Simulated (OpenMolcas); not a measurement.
# Ag³⁺ among point charges: CASSCF and CASPT2 levels and susceptibility, part 2 of 2

Aim: the splitting of the states of Ag³⁺ in the field of 6 point charges, its lowest levels with spin-orbit coupling and its magnetic susceptibility.

OpenMolcas 26.06; ANO-RCC-VDZP, DKH2, active space 8 electrons in 5 orbitals (4d), orbitals: per spin and parity. Surroundings: 6 point charges of -1.7 e arranged as a trigonal antiprism (D3d), 1.97 Å from the ion, with a polar angle of 48.2° against the regular 54.74°. Earlier steps stand in the parts before.

## 6. CASPT2: IPEA 0.25, imaginary shift 0.1 (closed shells correlated: 4s 4p)

a.inp

```
>>> COPY JOB001 $Project.JobIph
&CASPT2
Multistate=10 1 2 3 4 5 6 7 8 9 10
NoMult
Frozen=8 6
IPEA=0.25
Imaginary=0.1
MaxIter=60
WThr=0.0 0.3 0.05
PrWF=0.5
NoMix
>>> COPY JOB002 $Project.JobIph
&CASPT2
Multistate=15 1 2 3 4 5 6 7 8 9 10 11 12 13 14 15
NoMult
Frozen=8 6
IPEA=0.25
Imaginary=0.1
MaxIter=60
WThr=0.0 0.3 0.05
PrWF=0.5
NoMix
```

The program printed:

```text
Orbital specifications:
      -----------------------

      Symmetry species                           1   2
                                                ag  au
      Frozen orbitals                            8   6
      Inactive orbitals                          1   3
      Active orbitals                            5   0
      Secondary orbitals                         7  13
      Deleted orbitals                           0   0
      Number of basis functions                 21  22
Type of calculation                        SS-CASPT2
      Fock operator                              state-specific
      IPEA shift                                 0.25
      Real shift                                 0.00
      Imaginary shift                            0.10
      The input orbitals will be transformed to quasi-canonical
Reference energy:       -5317.9310210833
      E2 (Non-variational):      -0.2900691653
      Shift correction:          -0.0001014356
      E2 (Variational):          -0.2901706009
      Total energy:           -5318.2211916842
      Residual norm:              0.0000003204
      Reference weight:           0.95051
      Contributions to the CASPT2 correlation energy
      Active & Virtual Only:         -0.1392454943
      One Inactive Excited:          -0.1127986922
      Two Inactive Excited:          -0.0380249788
Reference energy:       -5317.9045742847
      E2 (Non-variational):      -0.2898721420
      Shift correction:          -0.0001045856
      E2 (Variational):          -0.2899767276
      Total energy:           -5318.1945510123
      Residual norm:              0.0000004894
      Reference weight:           0.95025
      Contributions to the CASPT2 correlation energy
      Active & Virtual Only:         -0.1389197999
      One Inactive Excited:          -0.1128785542
      Two Inactive Excited:          -0.0380737879
::    CASPT2 Root  1     Total energy:  -5318.22119168
::    CASPT2 Root  2     Total energy:  -5318.19455101
::    CASPT2 Root  3     Total energy:  -5318.19445307
::    CASPT2 Root  4     Total energy:  -5318.18087879
::    CASPT2 Root  5     Total energy:  -5318.17030455
::    CASPT2 Root  6     Total energy:  -5318.16134610
::    CASPT2 Root  7     Total energy:  -5318.16117666
::    CASPT2 Root  8     Total energy:  -5318.12807142
::    CASPT2 Root  9     Total energy:  -5318.12808611
::    CASPT2 Root 10     Total energy:  -5318.08409832
Orbital specifications:
      -----------------------

      Symmetry species                           1   2
                                                ag  au
      Frozen orbitals                            8   6
      Inactive orbitals                          1   3
      Active orbitals                            5   0
      Secondary orbitals                         7  13
      Deleted orbitals                           0   0
      Number of basis functions                 21  22
Type of calculation                        SS-CASPT2
      Fock operator                              state-specific
      IPEA shift                                 0.25
      Real shift                                 0.00
      Imaginary shift                            0.10
      The input orbitals will be transformed to quasi-canonical
Reference energy:       -5317.8603422772
      E2 (Non-variational):      -0.2989053765
      Shift correction:          -0.0001236804
      E2 (Variational):          -0.2990290569
      Total energy:           -5318.1593713341
      Residual norm:              0.0000000695
      Reference weight:           0.94819
      Contributions to the CASPT2 correlation energy
      Active & Virtual Only:         -0.1425956206
      One Inactive Excited:          -0.1141862931
      Two Inactive Excited:          -0.0421234628
Reference energy:       -5317.8603422763
      E2 (Non-variational):      -0.2989428505
      Shift correction:          -0.0001239466
      E2 (Variational):          -0.2990667971
      Total energy:           -5318.1594090734
      Residual norm:              0.0000000696
      Reference weight:           0.94818
      Contributions to the CASPT2 correlation energy
      Active & Virtual Only:         -0.1426157274
      One Inactive Excited:          -0.1142035659
      Two Inactive Excited:          -0.0421235572
::    CASPT2 Root  1     Total energy:  -5318.15937133
::    CASPT2 Root  2     Total energy:  -5318.15940907
::    CASPT2 Root  3     Total energy:  -5318.13667569
::    CASPT2 Root  4     Total energy:  -5318.13673541
::    CASPT2 Root  5     Total energy:  -5318.12492814
::    CASPT2 Root  6     Total energy:  -5318.11600862
::    CASPT2 Root  7     Total energy:  -5318.10998009
::    CASPT2 Root  8     Total energy:  -5318.11008934
::    CASPT2 Root  9     Total energy:  -5318.09474275
::    CASPT2 Root 10     Total energy:  -5318.09322206
::    CASPT2 Root 11     Total energy:  -5318.08699772
::    CASPT2 Root 12     Total energy:  -5318.08709902
::    CASPT2 Root 13     Total energy:  -5318.05095129
::    CASPT2 Root 14     Total energy:  -5318.05102615
::    CASPT2 Root 15     Total energy:  -5317.96886842
```

Time for this run: 1.5 s (1 thread of Arm Neoverse V2, shared host).

SS-CASPT2: lowest energy less the reference's lowest, -0.2902 hartree; reference weights 0.945 to 0.951.

Spin-free states, with their symmetry labels:

| state | degeneracy | E (cm-1) | free-ion L (%) |
| --- | --- | --- | --- |
| 3A2 | 1 | 0 | F (97) |
| 3E | 2 | 5858 | F (96) |
| 3A1 | 1 | 8848 | F (100) |
| 3A2 | 1 | 11168 | F (95) |
| 3E | 2 | 13153 | F (98) |
| 1E | 2 | 13564 | D (73) |
| 1E | 2 | 18543 | D (73) |
| 3E | 2 | 20436 | P (95) |
| 1A1 | 1 | 21127 | D (51) |
| 1A1 | 1 | 23085 | G (55) |
| 1E | 2 | 24396 | G (79) |
| 1A2 | 1 | 27752 | G (100) |
| 1A1 | 1 | 28086 | G (97) |
| 1E | 2 | 29441 | G (72) |
| 3A2 | 1 | 30089 | P (92) |
| 1E | 2 | 37355 | G (95) |
| 1A1 | 1 | 55379 | S (95) |

With spin-orbit coupling:

```
E (cm-1)  Degeneracy  Label  2S+1               g
       0           1     A1     3                
     310           2      E     3  0.00 0.00 4.40
    5500           2      E     3  0.00 0.00 5.26
    6800           2      E     3  0.00 0.00 3.77
    7490           1     A2     3                
    8450           1     A1     3                
    9030           2      E     3  0.00 0.00 5.79
    9800           1     A2     3                
   10600           1     A1     3                
   12260           2      E     3  0.00 0.00 1.61
   13440           2      E     3  0.00 0.00 2.69
   13750           1     A2     3                
   14800           1     A1     3                
   15730           2      E     3  0.00 0.00 0.63
   18200           2      E     3  0.00 0.00 2.79
   18820           2      E     3  0.00 0.00 0.23
   20400           1     A1     3                
   21760           2      E     3  0.00 0.00 2.91
   22790           1     A2     3                
   23250           2      E     1  0.00 0.00 0.76
   24030           1     A1     1                
   25220           1     A1     1                
   26450           2      E     1  0.00 0.00 1.43
   29410           1     A2     1
```

Powder χT (cm³ K/mol): 0.02 at 2 K, 0.06 at 5 K, 0.11 at 10 K, 0.23 at 20 K, 0.57 at 50 K, 1.11 at 100 K, 1.52 at 150 K, 1.78 at 200 K, 1.93 at 250 K, 2.03 at 300 K.

## 7. The methods side by side

A. CASSCF
B. SS-CASPT2, IPEA 0.25, imaginary shift 0.1 (closed shells correlated: 4s 4p)

```
method  ground state  first state of that spin (cm-1)  first gap with spin-orbit (cm-1)  χT at 300 K
     A           3A2                          3E 5804                             308.4         2.04
     B           3A2                          3E 5858                             305.6         2.03
```

## 8. Summary of results

The summary covers parts 1 to 2.

| quantity | value |
| --- | --- |
| method | SS-CASPT2, IPEA 0.25, imaginary shift 0.1 (closed shells correlated: 4s 4p) |
| spin-free ground state | 3A2, 1-fold in its orbital part |
| first state of the same spin within the active space | 3E at 5860 cm⁻¹ |
| lowest level | 1-fold A1 |
| next level | 305.6 cm⁻¹ |
| χT at 300 K | 2.03 cm³ K/mol |
| effective moment at 300 K | 4.03 μB |

Cost by method:

| method | time of its own steps | time with the reference |
| --- | --- | --- |
| A. CASSCF | 4.8 s | 4.8 s |
| B. SS-CASPT2, IPEA 0.25, imaginary shift 0.1, +4s 4p | 1.5 s | 6.3 s |

Times are of one thread on a shared host.

**Reading.** The spin-free ground state (3A2) comes to 97 % from free-ion F terms and keeps the highest spin of the shell. χT at 300 K is 2.03, against 1.00 cm³ K/mol for the spin alone, so orbital moment adds to it. CASPT2 does not keep the components of a term degenerate, and the means are used. The field of point charges can differ much from that of real complexes. This is an electrostatic model: the charges have no orbitals.
